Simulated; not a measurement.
# GaCS (sextet): the correlation ladder, cc-pVDZ, part 2 of 2

Gaussian basis; cc-pVDZ, core rule «outside noble gas», up to 20 orbitals frozen.

## (7) CCSDT(Q) on ROHF

in.yaml reads:

```yaml
crystal:
  periodic: [false, false, false]
  atoms:
    - {symbol: C, position_ang: [0.000000, -1.160693, 0.575194]}
    - {symbol: S, position_ang: [0.000000, 0.246092, 1.574708]}
    - {symbol: Ga, position_ang: [0.000000, 0.086769, -0.823279]}
basis:
  gaussian: {orbitals: cc-pVDZ}
magnetization: {spin_polarized: false, initial_magnetization: 5}
correlation: {method: ccsdt_q, electrons: outside_noble_gas}
```

Launch:

```console
dft run in.yaml --threads 1 --pin off --events-out ev --progress --plain --max-ram 2393MiB
```

What it wrote:

```text
Functional definition: HF
  name "HF"
  cite "Fock, Z. Phys. 61, 126 (1930) doi:10.1007/BF01340294"
  parent pbe
  exchange = exact_x
  correlation = 0
1183 factors; integrals over basis functions are off by at most 1.5e-7 eV
mean field evaluation 1: about -64171.9304 eV, gradient 1.2e1 eV
mean field evaluation 2: about -64171.9986 eV, gradient 1.2e1 eV
mean field evaluation 4: about -64173.8665 eV, gradient 3.5e0 eV
mean field evaluation 8: about -64174.1697 eV, gradient 7.0e-1 eV
mean field evaluation 16: about -64174.1802 eV, gradient 2.5e-6 eV
mean field evaluation 32: about -64174.1801 eV, gradient 1.7e-2 eV
mean field evaluation 64: about -64173.1993 eV, gradient 2.9e-3 eV
mean field evaluation 96: about -64174.1800 eV, gradient 5.7e-2 eV
mean field evaluation 128: about -64173.8190 eV, gradient 1.1e0 eV
mean field evaluation 160: about -64174.1974 eV, gradient 6.9e-2 eV
mean field evaluation 192: about -64173.1836 eV, gradient 1.3e0 eV
mean field evaluation 224: about -64174.1519 eV, gradient 9.2e-1 eV
mean field evaluation 256: about -64173.4590 eV, gradient 2.8e-3 eV
mean field evaluation 288: about -64169.0765 eV, gradient 6.8e-3 eV
mean field evaluation 320: about -64169.4176 eV, gradient 1.2e-3 eV
mean field evaluation 352: about -64170.6861 eV, gradient 6.1e0 eV
mean field evaluation 384: about -64171.2007 eV, gradient 3.4e0 eV
mean field evaluation 416: about -64173.4273 eV, gradient 9.2e-1 eV
mean field evaluation 448: about -64173.1993 eV, gradient 1.0e-3 eV
mean field evaluation 480: about -64170.4484 eV, gradient 5.5e-1 eV
mean field evaluation 512: about -64169.7339 eV, gradient 6.5e-1 eV
mean field evaluation 544: about -64174.1616 eV, gradient 1.5e0 eV
mean field evaluation 576: about -64173.1993 eV, gradient 3.8e-4 eV
mean field evaluation 608: about -64171.5023 eV, gradient 9.1e0 eV
mean field evaluation 640: about -64172.2302 eV, gradient 4.3e-4 eV
mean field evaluation 672: about -64171.4098 eV, gradient 1.3e-3 eV
mean field evaluation 704: about -64169.4174 eV, gradient 5.3e-2 eV
mean field evaluation 736: about -64174.1987 eV, gradient 4.5e-1 eV
mean field evaluation 768: about -64173.4146 eV, gradient 1.1e0 eV
mean field evaluation 800: about -64171.0989 eV, gradient 2.8e0 eV
mean field evaluation 832: about -64171.5211 eV, gradient 4.5e0 eV
mean field -64174.20012824 eV, -2358.3583558778 hartree, gradient 2.7e-6 eV, S^2 8.750000; 17 other end points of the search recorded, 0 dependent functions left out
mean field evaluation 864: about -64174.4593 eV, gradient 3.8e-1 eV
mean field evaluation 896: about -64173.9013 eV, gradient 4.9e-1 eV
mean field evaluation 928: about -64174.5171 eV, gradient 1.9e-1 eV
determinant -64174.20012824 eV, -2358.3583558778 hartree, with singles and doubles -64181.13888488 eV, -2358.6133504808 hartree
determinant -64174.18015901 eV, -2358.3576220221 hartree, with singles and doubles -64181.32440568 eV, -2358.6201682446 hartree
determinant -64173.45904287 eV, -2358.3311214926 hartree, with singles and doubles -64180.70331508 eV, -2358.5973435861 hartree
determinant -64173.19927461 eV, -2358.3215751850 hartree, with singles and doubles -64180.31298291 eV, -2358.5829991434 hartree
determinant -64172.23021914 eV, -2358.2859630534 hartree, with singles and doubles -64179.30634883 eV, -2358.5460060231 hartree
determinant -64171.40976599 eV, -2358.2558119564 hartree, with singles and doubles -64178.64513859 eV, -2358.5217069950 hartree
determinant -64174.20012824 eV, -2358.3583558778 hartree, with singles and doubles -64181.14011445 eV, -2358.6133956666 hartree
determinant -64174.18015901 eV, -2358.3576220221 hartree, with singles and doubles -64181.32735700 eV, -2358.6202767034 hartree
20 core orbitals not correlated: weight in the atoms' cores, before any rotation towards them, 0.954 or more for the frozen orbitals, at most 0.048 for the correlated occupied ones
reference -64174.18015901 eV, -2358.3576220221 hartree; 9, 4 occupied and 30, 35 virtual orbitals, 1183 factors
second order -6.20797156 eV of doubles, -0.19183446 eV of singles
cycle   1  -6.79308169 eV  change   -3.9e-1 eV  update   1.0e-1
cycle   2  -7.21621844 eV  change   -4.2e-1 eV  update   4.7e-2
cycle   3  -7.48436631 eV  change   -2.7e-1 eV  update   3.3e-2
cycle   4  -7.45493496 eV  change    2.9e-2 eV  update   1.5e-2
cycle   5  -7.45641151 eV  change   -1.5e-3 eV  update   9.9e-3
cycle   6  -7.47003959 eV  change   -1.4e-2 eV  update   5.2e-3
cycle   7  -7.46779460 eV  change    2.2e-3 eV  update   3.5e-3
cycle   8  -7.46715577 eV  change    6.4e-4 eV  update   2.2e-3
cycle   9  -7.46888446 eV  change   -1.7e-3 eV  update   1.2e-3
cycle  10  -7.46774243 eV  change    1.1e-3 eV  update   7.3e-4
cycle  11  -7.46879169 eV  change   -1.0e-3 eV  update   5.6e-4
cycle  12  -7.46883280 eV  change   -4.1e-5 eV  update   4.4e-4
cycle  13  -7.46894381 eV  change   -1.1e-4 eV  update   3.4e-4
cycle  14  -7.46913012 eV  change   -1.9e-4 eV  update   2.3e-4
cycle  15  -7.46907872 eV  change    5.1e-5 eV  update   1.3e-4
cycle  16  -7.46902643 eV  change    5.2e-5 eV  update   6.4e-5
cycle  17  -7.46902464 eV  change    1.8e-6 eV  update   3.6e-5
cycle  18  -7.46900097 eV  change    2.4e-5 eV  update   1.8e-5
cycle  19  -7.46899192 eV  change    9.1e-6 eV  update   1.1e-5
cycle  20  -7.46899347 eV  change   -1.6e-6 eV  update   5.9e-6
cycle  21  -7.46899345 eV  change    2.4e-8 eV  update   2.9e-6
cycle  22  -7.46899431 eV  change   -8.7e-7 eV  update   1.9e-6
cycle  23  -7.46899478 eV  change   -4.7e-7 eV  update   9.1e-7
perturbative correction -0.02462860 eV, -0.0009050845 hartree
Total energy: -64181.67378240 eV, -2358.6330076021 hartree
```

It took 66 s on 1 thread of AMD EPYC 7B13, shared host; peak memory 0.63 GiB.

From the report: correlation -7.4936 eV; T1 0.040; largest double amplitude 0.05.

## (8) CCSDT(Q) on UHF

in.yaml, as its differences from that of step 7:

```diff
@@ -8,3 +8,3 @@
   gaussian: {orbitals: cc-pVDZ}
-magnetization: {spin_polarized: false, initial_magnetization: 5}
+magnetization: {spin_polarized: true, initial_magnetization: 5}
 correlation: {method: ccsdt_q, electrons: outside_noble_gas}
```

Same command.

What it wrote:

```text
Functional definition: HF
  name "HF"
  cite "Fock, Z. Phys. 61, 126 (1930) doi:10.1007/BF01340294"
  parent pbe
  exchange = exact_x
  correlation = 0
1183 factors; integrals over basis functions are off by at most 1.5e-7 eV
mean field evaluation 1: about -64171.8089 eV, gradient 1.2e1 eV
mean field evaluation 2: about -64171.8866 eV, gradient 1.3e1 eV
mean field evaluation 4: about -64174.0588 eV, gradient 3.6e0 eV
mean field evaluation 8: about -64174.5122 eV, gradient 4.6e-1 eV
mean field evaluation 16: about -64174.5247 eV, gradient 4.2e-6 eV
mean field evaluation 32: about -64174.5247 eV, gradient 1.1e-2 eV
mean field evaluation 64: about -64173.8453 eV, gradient 8.6e-3 eV
mean field evaluation 96: about -64174.5038 eV, gradient 3.2e-1 eV
mean field evaluation 128: about -64173.8453 eV, gradient 7.7e-3 eV
mean field evaluation 160: about -64169.6872 eV, gradient 1.1e1 eV
mean field evaluation 192: about -64173.8453 eV, gradient 3.5e-3 eV
mean field evaluation 224: about -64172.5307 eV, gradient 9.9e-2 eV
mean field evaluation 256: about -64170.9061 eV, gradient 5.2e-3 eV
mean field evaluation 288: about -64171.7297 eV, gradient 6.1e-4 eV
mean field evaluation 320: about -64171.0150 eV, gradient 2.3e-3 eV
mean field evaluation 352: about -64170.5812 eV, gradient 1.4e1 eV
mean field evaluation 384: about -64173.8427 eV, gradient 1.6e-1 eV
mean field evaluation 416: about -64172.6228 eV, gradient 3.1e0 eV
mean field evaluation 448: about -64169.8264 eV, gradient 4.6e0 eV
mean field evaluation 480: about -64174.5180 eV, gradient 2.2e-1 eV
mean field evaluation 512: about -64173.5188 eV, gradient 8.2e-1 eV
mean field evaluation 544: about -64172.5311 eV, gradient 1.7e-3 eV
mean field evaluation 576: about -64170.7047 eV, gradient 6.0e0 eV
mean field evaluation 608: about -64170.9195 eV, gradient 2.2e0 eV
mean field evaluation 640: about -64171.7272 eV, gradient 7.4e0 eV
mean field evaluation 672: about -64174.5144 eV, gradient 5.2e-1 eV
mean field evaluation 704: about -64173.8453 eV, gradient 4.4e-4 eV
mean field evaluation 736: about -64171.7270 eV, gradient 3.7e-1 eV
mean field evaluation 768: about -64170.9707 eV, gradient 1.5e-2 eV
mean field evaluation 800: about -64173.5446 eV, gradient 2.7e-6 eV
mean field -64174.52473673 eV, -2358.3702850197 hartree, gradient 4.2e-6 eV, S^2 8.786320; 17 other end points of the search recorded, 0 dependent functions left out
determinant -64174.52473673 eV, -2358.3702850197 hartree, with singles and doubles -64181.35584370 eV, -2358.6213235706 hartree
determinant -64174.52065217 eV, -2358.3701349150 hartree, with singles and doubles -64181.16508517 eV, -2358.6143133240 hartree
determinant -64173.84526900 eV, -2358.3453150413 hartree, with singles and doubles -64180.73537953 eV, -2358.5985219329 hartree
determinant -64173.54460066 eV, -2358.3342656833 hartree, with singles and doubles -64180.34038020 eV, -2358.5840059751 hartree
determinant -64172.53107163 eV, -2358.2970191787 hartree, with singles and doubles -64179.33658949 eV, -2358.5471173471 hartree
determinant -64171.72970100 eV, -2358.2675693511 hartree, with singles and doubles -64178.66806827 eV, -2358.5225496453 hartree
determinant -64174.52473673 eV, -2358.3702850197 hartree, with singles and doubles -64181.35846164 eV, -2358.6214197781 hartree
determinant -64174.52065217 eV, -2358.3701349150 hartree, with singles and doubles -64181.16620313 eV, -2358.6143544082 hartree
20 core orbitals not correlated: weight in the atoms' cores, before any rotation towards them, 0.953 or more for the frozen orbitals, at most 0.051 for the correlated occupied ones
reference -64174.52473673 eV, -2358.3702850197 hartree; 9, 4 occupied and 30, 35 virtual orbitals, 1183 factors
second order -5.98789320 eV of doubles, -0.00000000 eV of singles
cycle   1  -6.46973081 eV  change   -4.8e-1 eV  update   9.7e-2
cycle   2  -6.89721436 eV  change   -4.3e-1 eV  update   4.6e-2
cycle   3  -7.15217086 eV  change   -2.5e-1 eV  update   3.2e-2
cycle   4  -7.12967132 eV  change    2.2e-2 eV  update   1.4e-2
cycle   5  -7.13395080 eV  change   -4.3e-3 eV  update   8.7e-3
cycle   6  -7.14572304 eV  change   -1.2e-2 eV  update   4.7e-3
cycle   7  -7.14360452 eV  change    2.1e-3 eV  update   3.2e-3
cycle   8  -7.14384047 eV  change   -2.4e-4 eV  update   2.1e-3
cycle   9  -7.14540426 eV  change   -1.6e-3 eV  update   1.1e-3
cycle  10  -7.14415320 eV  change    1.3e-3 eV  update   7.0e-4
cycle  11  -7.14518534 eV  change   -1.0e-3 eV  update   5.3e-4
cycle  12  -7.14512450 eV  change    6.1e-5 eV  update   4.1e-4
cycle  13  -7.14522543 eV  change   -1.0e-4 eV  update   3.2e-4
cycle  14  -7.14539659 eV  change   -1.7e-4 eV  update   2.2e-4
cycle  15  -7.14538085 eV  change    1.6e-5 eV  update   1.3e-4
cycle  16  -7.14535363 eV  change    2.7e-5 eV  update   6.6e-5
cycle  17  -7.14534558 eV  change    8.0e-6 eV  update   3.8e-5
cycle  18  -7.14531442 eV  change    3.1e-5 eV  update   1.9e-5
cycle  19  -7.14529851 eV  change    1.6e-5 eV  update   1.2e-5
cycle  20  -7.14529960 eV  change   -1.1e-6 eV  update   5.7e-6
cycle  21  -7.14530101 eV  change   -1.4e-6 eV  update   2.9e-6
cycle  22  -7.14530261 eV  change   -1.6e-6 eV  update   1.8e-6
cycle  23  -7.14530330 eV  change   -6.9e-7 eV  update   8.7e-7
perturbative correction -0.02522514 eV, -0.0009270069 hartree
Total energy: -64181.69526518 eV, -2358.6337970797 hartree
```

It took 57 s on 1 thread of AMD EPYC 7B13, shared host; peak memory 0.49 GiB.

From the report: ⟨S²⟩ of the determinant 8.786 (pure sextet: 8.75); correlation -7.1705 eV; T1 0.034; largest double amplitude 0.05.

## (9) Misses and costs

No level here is safe as a reference; RCCSDT(Q) serves as a yardstick only. Rows without a time are mean-field rows or come out of runs for another level: lower rungs of the coupled-cluster runs, or the Hartree-Fock search. The times of RCCSD(T), UCCSD(T) include forces.

Differences are taken before rounding.

| method | energy from the lowest ROHF (meV) | from RCCSDT(Q) (meV) | time |
| --- | --- | --- | --- |
| ROHF | 0.0 | +7473.9 |  |
| UHF | -324.6 | +7149.3 |  |
| RMP2 | -6379.8 | +1094.1 |  |
| UMP2 | -6312.5 | +1161.4 |  |
| RCCSD | -7127.2 | +346.7 |  |
| UCCSD | -7158.3 | +315.6 |  |
| RCCSD(T) | -7416.2 | +57.8 | 28 s |
| UCCSD(T) | -7433.5 | +40.4 | 24 s |
| BCCD(T) | -7417.4 | +56.5 | 24 s |
| RCCSDT | -7449.3 | +24.6 |  |
| UCCSDT | -7470.2 | +3.7 |  |
| RCCSDT(Q) | -7473.9 | 0 | 66 s |
| UCCSDT(Q) | -7495.4 | -21.5 | 57 s |

Among the levels timed on like hardware and quicker than the yardstick, those that no quicker one beats, quickest first: UCCSD(T) (24 s, +40.4 meV); UCCSDT(Q) (57 s, -21.5 meV).

Not comparable, so not listed: CISD as a restricted active space (open shells left free, so some higher excitations enter) (they don't share determinant, frozen orbitals or solution with the rows shown, or repeat one).

The ROHF row is the lowest such solution found; the determinant under the restricted MP2 and coupled-cluster rows lies 0.02 eV higher.

## (10) Outcome

This closing draws on all 2 parts.

| quantity | value |
| --- | --- |
| RCCSDT(Q) from the ROHF energy | -7.4739 eV |
| RMP2 from RCCSDT(Q) | +1094.1 meV |
| UMP2 from RCCSDT(Q) | +1161.4 meV |
| RCCSD from RCCSDT(Q) | +346.7 meV |
| RCCSD(T) from RCCSDT(Q) | +57.8 meV |
| UCCSD(T) from RCCSDT(Q) | +40.4 meV |
| UCCSDT(Q) from RCCSDT(Q) | -21.5 meV |
| T1 diagnostic | 0.038 |

In words: RCCSD(T) misses by +57.8 meV, 0.8 % of the correlation energy. Coupled cluster took another determinant than the lowest Hartree-Fock one. Warnings: coupled cluster took another determinant than the lowest.
